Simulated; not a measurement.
# W3N4: energy over two strains, part 2 of 3

A grid of calculations on W₃N₄ (Pm-3m, No. 221; 7 atoms in the cell), to see where the energy is lowest and how it rises around there.

DFT LDA, scalar-relativistic, plane waves, PAW. Earlier steps stand in the parts before.

## (4) Relaxing cell and atoms

input.yaml reads:

```yaml
crystal:
  lattice:
    - [4.158544174, 0.0, 0.0]
    - [0.0, 4.158544174, 0.0]
    - [0.0, 0.0, 4.158544174]
  atoms:
    - { symbol: W, position: [0.5, 0.5, 0.0] }
    - { symbol: W, position: [0.0, 0.5, 0.5] }
    - { symbol: W, position: [0.5, 0.0, 0.5] }
    - { symbol: "N", position: [0.5, 0.5, 0.5] }
    - { symbol: "N", position: [0.5, 0.0, 0.0] }
    - { symbol: "N", position: [0.0, 0.5, 0.0] }
    - { symbol: "N", position: [0.0, 0.0, 0.5] }
basis:
  ecutwfc: 520.0
kpoints:
  mp_grid: { grid: [8, 8, 8] }
hamiltonian:
  xc: lda
  pseudopotentials: { kind: paw, paw: { folder: soft_1 } }
scf:
  occupations: { method: gaussian, width: 0.1 }
output:
  forces: true
  stress: true
  eigenvalues: true
relax:
  adjacent_minimum: "off"
  f_tol: 0.005
  max_steps: 80
  cell: { stress_tol: 0.05 }
```

Started as:

```bash
$ dft run input.yaml --threads 4 --pin off --max-ram 8192MiB --backend cpu --events-out ev --progress --plain --runs-dir out
```

Log:

```text
Warning: <dir> the record states the generating functional pbe (its physics header spells it `PBE`), which answers neither for hamiltonian.xc's functional nor for the lda family's — results may be inconsistent (PPs are generated against a specific XC)
Warning: <dir> the record states the generating functional pbe (its physics header spells it `PBE`), which answers neither for hamiltonian.xc's functional nor for the lda family's — results may be inconsistent (PPs are generated against a specific XC)
Warning: RAYON_NUM_THREADS=4 ignored (pool sized by the plan → 4); use --threads N
Engine: dft, aarch64-unknown-linux-gnu
Pseudopotentials: kind: paw
Pseudopotential: W, paw, valence charge 14, recommended cutoff 420 eV (normal), <dir>
Pseudopotential: N, paw, valence charge 5, recommended cutoff 420 eV (normal), <dir>
Functional definition: SPW92
  exchange = slater_x
  correlation = pw_c
Crystal: 7 atoms, lattice volume = 71.916 Å³
Basis set: ecut = 520 eV, 1935 PW (Γ)
Bands: 38, of which v1, the nominal top of the filled ones, is band 31 counted from 1 (30 counted from 0)
Symmetry: 48 space group operations
Space group: Pm-3m (ITA 221), of the structure as read, at distance tolerance 4.2e-5 Å
k-points: 35 of 512
Non-local potential: W, projectors of the file, l = 0: 3, l = 1: 2, l = 2: 2, l = 3: 1
Non-local potential: N, projectors of the file, l = 0: 2, l = 1: 2, l = 2: 1
PAW form: soft (Blöchl's): semilocal exchange-correlation on the pseudo side does not see the compensation charge
PAW frozen core: W, regenerated for the run's functional, and the local potential with it (the file was generated under x = pbe(κ = 0.804, μ = 0.2195149727645171), c = pbe(β = 0.06672455060314922))
PAW frozen core: N, regenerated for the run's functional, and the local potential with it (the file was generated under x = pbe(κ = 0.804, μ = 0.2195149727645171), c = pbe(β = 0.06672455060314922))
PAW one-centre angular grid: W, 590 points (default); XC on 64 Gauss nodes
PAW one-centre angular grid: N, 110 points (default); XC on 64 Gauss nodes
Initial density: superposition of atomic densities (chi_scale 0.1, normalization cell, long waves kept (reshape's long-wave potential 0.00 eV rms))
Initial wavefunctions: pseudopotential atomic-orbital guess
Functional: x = slater, c = lda
SCF iter   1: F=—  HF=-31892.759744 eV  |F-HF|=—  |Δ(HF+E_count)|=         —  Δρ=1.26e-1  dr2=1.32e1  ethr=3.10e-3  ⟨swp⟩=6.1  Hψ=5478  notcnv=0
preconditioner: auto → Kerker (q_TF=auto, 2.662 Å⁻¹)  [metal: Δε(μ)=0.013 eV  Ē_g=10.261 eV  σ=0.100 eV  W_gap=0.07  n_scr=26 (ndim 8)  ℏωp=27.0 eV  f_vac=0.000  D(μ)=5.50/eV (n_scr^D=80)]
SCF iter   2: F=—  HF=-31890.154835 eV  |F-HF|=—  |Δ(HF+E_count)|=    2.60e0  Δρ=5.45e-2  dr2=2.46e0  ethr=3.10e-3  ⟨swp⟩=2.8  Hψ=2548  notcnv=0  defer=34
SCF iter   3: F=—  HF=-31889.538477 eV  |F-HF|=—  |Δ(HF+E_count)|=   6.16e-1  Δρ=1.27e-2  dr2=6.92e-2  ethr=3.10e-3  ⟨swp⟩=2.1  Hψ=2221  notcnv=0  defer=33
SCF iter   4: F=—  HF=-31889.521028 eV  |F-HF|=—  |Δ(HF+E_count)|=   1.74e-2  Δρ=2.29e-3  dr2=6.54e-3  ethr=1.12e-4  ⟨swp⟩=2.3  Hψ=2305  notcnv=0  defer=32
SCF iter   5: F=—  HF=-31889.520112 eV  |F-HF|=—  |Δ(HF+E_count)|=   9.17e-4  Δρ=8.86e-4  dr2=1.18e-3  ethr=1.06e-5  ⟨swp⟩=2.0  Hψ=1850  notcnv=0  defer=32
SCF iter   6: F=—  HF=-31889.519948 eV  |F-HF|=—  |Δ(HF+E_count)|=   1.63e-4  Δρ=2.08e-4  dr2=6.50e-5  ethr=1.90e-6  ⟨swp⟩=2.0  Hψ=1807  notcnv=0  defer=32
SCF iter   7: F=—  HF=-31889.519932 eV  |F-HF|=—  |Δ(HF+E_count)|=   1.57e-5  Δρ=4.74e-5  dr2=1.33e-6  ethr=1.05e-7  ⟨swp⟩=2.1  Hψ=1926  notcnv=0  defer=32
SCF iter   8: F=-31889.519932 eV  HF=-31889.519932 eV  |F-HF|=5.82e-8  |Δ(HF+E_count)|=   2.39e-7  Δρ=1.05e-5  dr2=8.37e-8  ethr=1.61e-10  ⟨swp⟩=10.9  Hψ=6443  notcnv=0
SCF 1 converged in 8 iterations: F = -31889.519932 eV  dr2 = 8.37e-8
relax step   1: F+E_penalty+E_count = -31889.51993208 eV  Δ(F+E_penalty+E_count) = +0.000e0 eV  max|allowed force component| = 1.047e-28 eV/Å  Δτ_max = 0.0000 Å  P = -0.410 GPa  Ω = 71.916 Å³  (8 SCF iters, dr2 threshold 1.00e-7 eV, accepted)
Crystal: 7 atoms, lattice volume = 71.822 Å³
Initial density: handed on by an earlier stage of this run
Initial wavefunctions: those handed on with the density
iter 1 solved again at ethr=1.43e-7 eV; its pass at ethr=3.10e-3 eV (dr2=8.84e-5 eV) is discarded
SCF iter   1: F=—  HF=-31889.520050 eV  |F-HF|=—  |Δ(HF+E_count)|=         —  Δρ=3.27e-4  dr2=7.74e-5  ethr=1.43e-7  ⟨swp⟩=2.5  Hψ=6312  notcnv=0
preconditioner: auto → LDOS  [metal: Δε(μ)=0.019 eV  Ē_g=9.419 eV  σ=0.100 eV  W_gap=0.11  n_scr=26 (ndim 8)  ℏωp=27.0 eV  f_vac=0.015  D(μ)=5.61/eV (n_scr^D=80)  β→1.0]
SCF iter   2: F=—  HF=-31889.520035 eV  |F-HF|=—  |Δ(HF+E_count)|=   1.51e-5  Δρ=1.90e-4  dr2=2.23e-5  ethr=1.25e-7  ⟨swp⟩=2.0  Hψ=1966  notcnv=0
SCF iter   3: F=—  HF=-31889.520031 eV  |F-HF|=—  |Δ(HF+E_count)|=   4.40e-6  Δρ=6.08e-5  dr2=3.63e-6  ethr=3.59e-8  ⟨swp⟩=2.0  Hψ=1925  notcnv=0
SCF iter   4: F=—  HF=-31889.520030 eV  |F-HF|=—  |Δ(HF+E_count)|=   7.79e-7  Δρ=2.66e-5  dr2=5.17e-7  ethr=5.86e-9  ⟨swp⟩=2.0  Hψ=1792  notcnv=0
SCF iter   5: F=-31889.520030 eV  HF=-31889.520030 eV  |F-HF|=9.48e-9  |Δ(HF+E_count)|=   1.16e-7  Δρ=3.19e-6  dr2=1.07e-8  ethr=6.79e-10  ⟨swp⟩=4.4  Hψ=4485  notcnv=0
SCF 2 converged in 5 iterations: F = -31889.520030 eV  dr2 = 1.07e-8
relax step   2: F+E_penalty+E_count = -31889.52002960 eV  Δ(F+E_penalty+E_count) = -9.752e-5 eV  max|allowed force component| = 4.891e-29 eV/Å  Δτ_max = 0.0000 Å  P = +0.100 GPa  Ω = 71.822 Å³  energy of the carried Pulay correction = +6.720e-6 eV  (5 SCF iters, dr2 threshold 4.21e-7 eV, accepted)
Crystal: 7 atoms, lattice volume = 71.840 Å³
iter 1 solved again at ethr=5.22e-9 eV; its pass at ethr=3.10e-3 eV (dr2=3.23e-6 eV) is discarded
SCF iter   1: F=—  HF=-31889.520035 eV  |F-HF|=—  |Δ(HF+E_count)|=         —  Δρ=6.30e-5  dr2=2.82e-6  ethr=5.22e-9  ⟨swp⟩=2.5  Hψ=6306  notcnv=0
preconditioner: auto → LDOS  [metal: Δε(μ)=0.019 eV  Ē_g=9.415 eV  σ=0.100 eV  W_gap=0.10  n_scr=26 (ndim 8)  ℏωp=27.0 eV  f_vac=0.017  D(μ)=5.62/eV (n_scr^D=80)  β→1.0]
SCF iter   2: F=—  HF=-31889.520034 eV  |F-HF|=—  |Δ(HF+E_count)|=   5.47e-7  Δρ=3.73e-5  dr2=8.27e-7  ethr=4.56e-9  ⟨swp⟩=2.0  Hψ=1964  notcnv=0
SCF iter   3: F=—  HF=-31889.520034 eV  |F-HF|=—  |Δ(HF+E_count)|=   1.69e-7  Δρ=1.06e-5  dr2=1.10e-7  ethr=1.33e-9  ⟨swp⟩=2.0  Hψ=1926  notcnv=0
SCF iter   4: F=-31889.520034 eV  HF=-31889.520034 eV  |F-HF|=1.41e-8  |Δ(HF+E_count)|=   2.34e-8  Δρ=4.64e-6  dr2=1.59e-8  ethr=4.02e-11  ⟨swp⟩=4.4  Hψ=4356  notcnv=0
SCF 3 converged in 4 iterations: F = -31889.520034 eV  dr2 = 1.59e-8
relax step   3: F+E_penalty+E_count = -31889.52003400 eV  Δ(F+E_penalty+E_count) = -4.401e-6 eV  max|allowed force component| = 5.071e-29 eV/Å  Δτ_max = 0.0000 Å  P = +0.000 GPa  Ω = 71.840 Å³  energy of the carried Pulay correction = +5.405e-6 eV  (4 SCF iters, dr2 threshold 2.49e-8 eV, accepted)
Initial wavefunctions: pseudopotential atomic-orbital guess (no wavefunctions were taken with the density)
iter 1 solved again at ethr=3.14e-8 eV; its pass at ethr=3.10e-3 eV (dr2=1.94e-5 eV) is discarded
SCF iter   1: F=—  HF=-31889.520029 eV  |F-HF|=—  |Δ(HF+E_count)|=         —  Δρ=4.79e-6  dr2=1.63e-8  ethr=3.14e-8  ⟨swp⟩=4.1  Hψ=9641  notcnv=0
SCF iter   2: F=—  HF=-31889.520026 eV  |F-HF|=—  |Δ(HF+E_count)|=   2.98e-6  Δρ=1.88e-6  dr2=3.78e-9  ethr=2.64e-11  ⟨swp⟩=2.8  Hψ=2626  notcnv=0
SCF iter   3: F=—  HF=-31889.520026 eV  |F-HF|=—  |Δ(HF+E_count)|=  8.59e-10  Δρ=1.22e-6  dr2=9.61e-10  ethr=6.09e-12  ⟨swp⟩=2.8  Hψ=2425  notcnv=0
SCF iter   4: F=-31889.520026 eV  HF=-31889.520026 eV  |F-HF|=3.27e-11  |Δ(HF+E_count)|=  2.36e-10  Δρ=2.78e-7  dr2=3.48e-11  ethr=1.00e-12  ⟨swp⟩=4.9  Hψ=6102  notcnv=0
SCF 4 converged in 4 iterations: F = -31889.520026 eV  dr2 = 3.48e-11
relax step   4: F+E_penalty+E_count = -31889.52002605 eV  Δ(F+E_penalty+E_count) = +7.947e-6 eV  max|allowed force component| = 3.103e-29 eV/Å  Δτ_max = 0.0000 Å  P = +0.000 GPa  Ω = 71.840 Å³  stress off target by 1.27e-4 GPa  SCF on the basis re-selected at this cell (its energy is not comparable with the rows above)  (4 SCF iters)
basis re-selected at this cell: Δ(F+E_penalty+E_count) = +7.947e-6 eV, ΔP = -0.000 GPa vs the last step (what re-selecting the basis moved, of the pressure what is left beyond the Pulay correction that the steps carried, after the strain that the cell walked since its last selection, with what the two solves' SCF thresholds leave and, on support functions, any second-order correction that the steps lacked; it is no measure of the basis error at this ecutwfc). This SCF's stress stands 1.27e-4 GPa from its target on what of the cell is left free (relax.cell.stress_tol is 5.00e-2 GPa) and its largest allowed force component is 3.10e-29 eV/Å (relax.f_tol is 5.00e-3 eV/Å): within both
SCF converged after 4 iterations
Free energy (F): -31889.520026 eV
Harris-Foulkes:  -31889.520026 eV  (|F-HF|=3.27e-11)
Internal energy: -31889.491918 eV  (E = F + TS)
E sigma→0 (E₀):  -31889.505972 eV
Entropy (-TS):   -0.028108 eV (-4.015 meV/atom)
Fermi energy:    19.342122 eV
--- Per-component energies (eV) ---
  E_band       = -270.732872
  E_kinetic    = 1788.479588
  E_local      = -2676.720867  (includes V_loc(G=0)·N_el)
  E_nonlocal   = 86.821620
  E_hartree    = 1056.246877
  E_xc         = -1034.206609
  E_vxc        = -995.888395  (∫ρ·V_xc dr)
  E_paw        = -25448.624895  (= ΣΔE_a)
  E_vpaw       = -585.918657  (= ΣTr[D̂ρ^β])
  E_aug_tail   = -0.000056  (compensation charges beyond the density's cutoff)
  E_ewald      = -5662.657499
  E_core_change = 1.169924  (= ΣΔE_core)
  E_smearing   = -0.028108  (= −TS)
  E_closure    = -0.000000  (closes the sum)
  Σ components = -31889.520026   (vs F -31889.520026, Δ=0.00e0)
--- Forces (eV/Å), atoms counted from 1 ---
  atom   1  W     -0.00000000     0.00000000     0.00000000
  atom   2  W      0.00000000     0.00000000     0.00000000
  atom   3  W      0.00000000     0.00000000     0.00000000
  atom   4  N      0.00000000    -0.00000000     0.00000000
  atom   5  N      0.00000000     0.00000000     0.00000000
  atom   6  N      0.00000000     0.00000000    -0.00000000
  atom   7  N      0.00000000    -0.00000000     0.00000000
  max |Σ_I F_I| component: 9.20e-29 eV/Å
--- Stress (GPa, compression-positive) ---
        0.000127       0.000000       0.000000
        0.000000       0.000127       0.000000
        0.000000       0.000000       0.000127
  P = ⅓ Tr σ = 0.0001 GPa (0.001 kbar)
--- Band table (eV; the first three rows and the last of 35) ---
  k-point 0: bands = ["-56.3554", "-56.2759", "-56.2759", "-21.0345", "-21.0345", "-21.0345", "-20.4811", "-20.4811", "-20.4811", "-20.3501", "-20.3501", "-20.3501", "-0.2653", "2.0477", "3.1686", "3.1686", "12.7651", "12.7651", "12.7651", "13.6390", "13.6390", "13.6390", "15.0372", "15.0372", "15.0372", "15.8988", "15.8988", "15.8988", "17.1997", "17.1997", "17.1997", "18.4475", "18.4475", "18.4475", "18.9939", "18.9939", "20.7594", "22.1428"]
  k-point 1: bands = ["-56.3528", "-56.2785", "-56.2759", "-21.0223", "-21.0223", "-21.0161", "-20.4852", "-20.4852", "-20.4840", "-20.3780", "-20.3589", "-20.3589", "-0.1377", "2.1503", "3.1758", "3.2964", "12.3120", "12.6682", "12.6682", "13.4134", "13.4134", "13.6871", "14.2782", "15.1230", "15.3573", "15.3573", "16.0541", "16.0541", "16.7287", "16.7541", "16.7541", "18.3232", "19.0540", "19.0540", "19.0596", "20.0338", "21.1833", "22.0256"]
  k-point 2: bands = ["-56.3453", "-56.2860", "-56.2758", "-20.9905", "-20.9905", "-20.9633", "-20.4992", "-20.4992", "-20.4911", "-20.4533", "-20.3786", "-20.3786", "0.1942", "2.4101", "3.1971", "3.6328", "11.2832", "12.4457", "12.4457", "12.8691", "13.1143", "13.1143", "13.6779", "13.8119", "15.5278", "15.5278", "16.1723", "16.1723", "16.2654", "16.8934", "16.8934", "18.0225", "19.1611", "20.0269", "20.0269", "21.3908", "21.6166", "21.6166"]
  k-point 34: bands = ["-56.3021", "-56.3021", "-56.3021", "-21.4750", "-20.8558", "-20.8558", "-20.8558", "-20.4942", "-20.4942", "-20.2323", "-20.2323", "-20.2323", "2.8422", "4.9096", "4.9096", "4.9096", "8.2757", "8.2757", "8.2757", "10.4854", "11.3439", "11.3439", "11.3439", "11.5002", "11.5002", "11.5002", "16.4449", "16.4449", "20.4811", "20.4811", "20.4811", "21.0398", "21.0398", "21.0398", "22.0216", "22.0216", "22.2593", "24.9601"]
--- Relaxed structure (3 steps of the walk, 3 accepted, 1 SCFs on fresh bases) ---
  F+E_penalty+E_count = -31889.52002605 eV   max|allowed force component| = 3.103e-29 eV/Å   (the final SCF, on the basis selected at the relaxed cell)
  cell:  # Å, volume = 71.8404 Å³
    - [4.157090959097591, -9.62964972193618e-34, -3.209883240645393e-35]
    - [-9.62964972193618e-34, 4.157090959097591, 0.0]
    - [-3.209883240645393e-35, 0.0, 4.157090959097591]
  atoms:
    - { symbol: W, position: [0.49999999999999994, 0.49999999999999994, -3.859383363909308e-36] }
    - { symbol: W, position: [1.874557633900314e-35, 0.49999999999999994, 0.49999999999999994] }
    - { symbol: W, position: [0.49999999999999994, 2.7567024027909448e-36, 0.49999999999999994] }
    - { symbol: N, position: [0.49999999999999994, 0.49999999999999994, 0.49999999999999994] }
    - { symbol: N, position: [0.49999999999999994, -1.557536857579252e-35, -1.9296916819552808e-36] }
    - { symbol: N, position: [1.2956501293079654e-35, 0.49999999999999994, 1.929691681954529e-36] }
    - { symbol: N, position: [-1.791856561821988e-35, 1.0475469130617575e-35, 0.49999999999999994] }
```

Wall time 15 s (4 threads of Arm Neoverse N1, shared host); peak memory 0.45 GiB.

Step by step:

| step | energy from step 1 (eV/cell) | largest force component (eV/Å) | pressure (GPa) | volume (Å³) |
| --- | --- | --- | --- | --- |
| 1 | 0.0000 | 0.0000 | -0.41 | 71.92 |
| 2 | -0.0001 | 0.0000 | 0.10 | 71.82 |
| 3 | -0.0001 | 0.0000 | 0.00 | 71.84 |
| 4 | -0.0001 | 0.0000 | 0.00 | 71.84 |

Step 1 is the start. Step 4 repeats the geometry before it on a plane-wave basis chosen anew for that cell, so its energy need not be comparable with the rows above.

|  | before | after | change |
| --- | --- | --- | --- |
| a (Å) | 4.159 | 4.157 | 0.0 % |
| b (Å) | 4.159 | 4.157 | 0.0 % |
| c (Å) | 4.159 | 4.157 | 0.0 % |
| volume (Å³/atom) | 10.27 | 10.26 | -0.1 % |
| shortest distance (Å) | 2.079 | 2.079 | 0.0 % |
| space group (0.01 Å) | Pm-3m | Pm-3m | same |

The run keeps the 48 symmetry operations of the start, so it could not have lowered the symmetry.

## (5) Variant: occupations.method methfessel_paxton, occupations.width 0.001

Changes to input.yaml since step 4:

```diff
@@ -21,7 +21,7 @@
 scf:
-  occupations: { method: gaussian, width: 0.1 }
+  occupations: { method: methfessel_paxton, width: 0.001 }
 output:
   forces: true
+  eigenvalues: true
   stress: true
-  eigenvalues: true
 relax:
```

Started as:

```bash
$ dft run input.yaml --threads 4 --pin off --max-ram 8192MiB --backend cpu --events-out ev --progress --plain --runs-dir out
```

Log, shortened:

```text
Warning: <dir> the record states the generating functional pbe (its physics header spells it `PBE`), which answers neither for hamiltonian.xc's functional nor for the lda family's — results may be inconsistent (PPs are generated against a specific XC)
[...]
Warning: RAYON_NUM_THREADS=4 ignored (pool sized by the plan → 4); use --threads N
[...]
[... 4 set-up lines as earlier in the session ...]
[...]
  atoms:
    - { symbol: W, position: [0.49999999999999994, 0.49999999999999994, -5.513404805596099e-37] }
    - { symbol: W, position: [1.2129490572288578e-35, 0.49999999999999994, 0.49999999999999994] }
    - { symbol: W, position: [0.49999999999999994, -1.130247985145972e-35, 0.49999999999999994] }
    - { symbol: N, position: [0.49999999999999994, 0.49999999999999994, 0.49999999999999994] }
    - { symbol: N, position: [0.49999999999999994, 2.7567024026750323e-37, -4.410723844469859e-36] }
    - { symbol: N, position: [1.598887393617952e-35, 0.49999999999999994, 3.3080428833537106e-36] }
    - { symbol: N, position: [8.27010720835344e-36, 7.994436968095257e-36, 0.49999999999999994] }
```

Run time: 18 s. Hardware: 4 threads of Arm Neoverse N1, shared host; peak memory 0.45 GiB.

```
    run     ending        energy change  pressure (GPa)  gap (eV)  force (eV/Å)  cycles  time
 step 4  converged                    0             0.0      0.00          0.00       -  15 s
variant  converged  +0.3 meV/atom (σ→0)             0.0      0.00          0.00      40  18 s
```

Changing the smearing hardly moves the energy: +0.3 meV/atom.

## (6) Reference run

input.yaml reads:

```yaml
crystal:
  lattice:
    - [4.1570909591, 0.0, 0.0]
    - [0.0, 4.1570909591, 0.0]
    - [0.0, 0.0, 4.1570909591]
  atoms:
    - { symbol: W, position: [0.5, 0.5, 0.0] }
    - { symbol: W, position: [0.0, 0.5, 0.5] }
    - { symbol: W, position: [0.5, 0.0, 0.5] }
    - { symbol: "N", position: [0.5, 0.5, 0.5] }
    - { symbol: "N", position: [0.5, 0.0, 0.0] }
    - { symbol: "N", position: [0.0, 0.5, 0.0] }
    - { symbol: "N", position: [0.0, 0.0, 0.5] }
basis:
  ecutwfc: 520.0
kpoints:
  mp_grid: { grid: [10, 10, 10] }
hamiltonian:
  xc: lda
  pseudopotentials: { kind: paw, paw: { folder: soft_1 } }
scf:
  occupations: { method: gaussian, width: 0.15 }
output:
  forces: true
  stress: true
  eigenvalues: true
  write_density: true
  write_potential: true
  elf: true
  volumetric_format: npy
```

Started as:

```bash
$ dft run input.yaml --threads 4 --pin off --max-ram 8192MiB --backend cpu --events-out ev --progress --plain --runs-dir out
```

Log, shortened:

```text
Warning: <dir> the record states the generating functional pbe (its physics header spells it `PBE`), which answers neither for hamiltonian.xc's functional nor for the lda family's — results may be inconsistent (PPs are generated against a specific XC)
[...]
Warning: RAYON_NUM_THREADS=4 ignored (pool sized by the plan → 4); use --threads N
[...]
[... 4 set-up lines as earlier in the session ...]
[...]
  atom   1  W      0.00000000    -0.00000000     0.00000000
  atom   2  W      0.00000000    -0.00000000    -0.00000000
  atom   3  W     -0.00000000    -0.00000000    -0.00000000
  atom   4  N      0.00000000    -0.00000000     0.00000000
  atom   5  N      0.00000000    -0.00000000     0.00000000
  atom   6  N      0.00000000     0.00000000     0.00000000
  atom   7  N      0.00000000    -0.00000000    -0.00000000
[...]
--- Stress (GPa, compression-positive) ---
       -0.191111      -0.000000       0.000000
       -0.000000      -0.191111       0.000000
        0.000000       0.000000      -0.191111
  P = ⅓ Tr σ = -0.1911 GPa (-1.911 kbar)
--- Band table (eV; the first three rows and the last of 56) ---
[...]
```

It took 8.4 s on 4 threads of Arm Neoverse N1, shared host; peak memory 0.47 GiB.

Density in a lattice plane of the grid's cell (edges 4.16 and 4.16 Å, at 0.500 of the third edge), which holds W and N.

Ten even steps from '0' (0.32 e/Å³) to '9' (5.71 e/Å³):
```
554210013699999631001245
443110002478987420001134
221100001234543210000112
110000000011111000000001
000000000000000000000000
211000000000100000000011
553210000012221000001235
887420000134443100002478
999631001245554210013699
999741001355555310014799
999631001245554210013699
887420000134443100002478
553210000012221000001235
211000000000100000000011
000000000000000000000000
110000000011111000000001
221100001234543210000112
443110002478987420001134
554210013699999631001245
555311014799999741011355
```
Columns run along the first of these edges and rows up along the second, over one cell in 24 and 20 even steps from the bottom left corner. Atoms in the plane (fractional): W at (0.50, 0.00), W at (0.00, 0.50), N at (0.50, 0.50), N at (0.00, 0.00).

ELF in the same plane.

Ten even steps from ' ' (0.03) to '@' (0.79):
```
::==%%@@@@**::--**%%##==--==##%%**--::**@@@@%%==
%%%%@@@@%%++::::++%%%%%%##%%%%%%++::::++%%@@@@%%
@@@@@@@@##++::::--**##########**--::::++##@@@@@@
####****++--::::::::--======--::::::::--++****##
::::::::::::::::::::::::::::::::::::::::::::::::
====----::::::--==++++******++++==--::::::----==
######++--::::==**%%@@@@@@@@@@%%**==::::--++####
####%%%%++--::==%%@@@@%%##%%@@@@%%==::--++%%%%##
--++##%%**--::++@@@@##==--==##@@@@++::--**%%##++
  --**%%**--::++@@@@**::..::**@@@@++::--**%%**--
--++##%%**--::++@@@@##==--==##@@@@++::--**%%##++
####%%%%++--::==%%@@@@%%##%%@@@@%%==::--++%%%%##
######++--::::==**%%@@@@@@@@@@%%**==::::--++####
====----::::::--==++++******++++==--::::::----==
::::::::::::::::::::::::::::::::::::::::::::::::
####****++--::::::::--======--::::::::--++****##
@@@@@@@@##++::::--**##########**--::::++##@@@@@@
%%%%@@@@%%++::::++%%%%%%##%%%%%%++::::++%%@@@@%%
::==%%@@@@**::--**%%##==--==##%%**--::**@@@@%%==
  ::**@@@@**::--**%%**::  ::**%%**--::**@@@@**::
```
Columns run along the first of these edges and rows up along the second, over one cell in 24 and 20 even steps from the bottom left corner. Atoms in the plane (fractional): W at (0.50, 0.00), W at (0.00, 0.50), N at (0.50, 0.50), N at (0.00, 0.00).

Both are smooth fields of the valence electrons: close to the nuclei they are not physical.

The highest ELF values outside the cores: 0.81 in the shell around N, 0.7 Å from N.

## (7) Setting up the map

The energy is mapped over two homogeneous strains (x along [1 0 0], y along [0 1 0], z along [0 0 1] of the conventional cell).

First coordinate, engineering shear strain xz: 7 values from −14.0 %. Second coordinate, normal strain along z: 7 values from −7.00 %.

Nothing else is relaxed (symmetry fixes all fractional coordinates). Energies count from the relaxed crystal. Points are written as (first, second).

Below, 7 of the grid's runs; all are launched alike.

(Continued in part 3 of 3.)
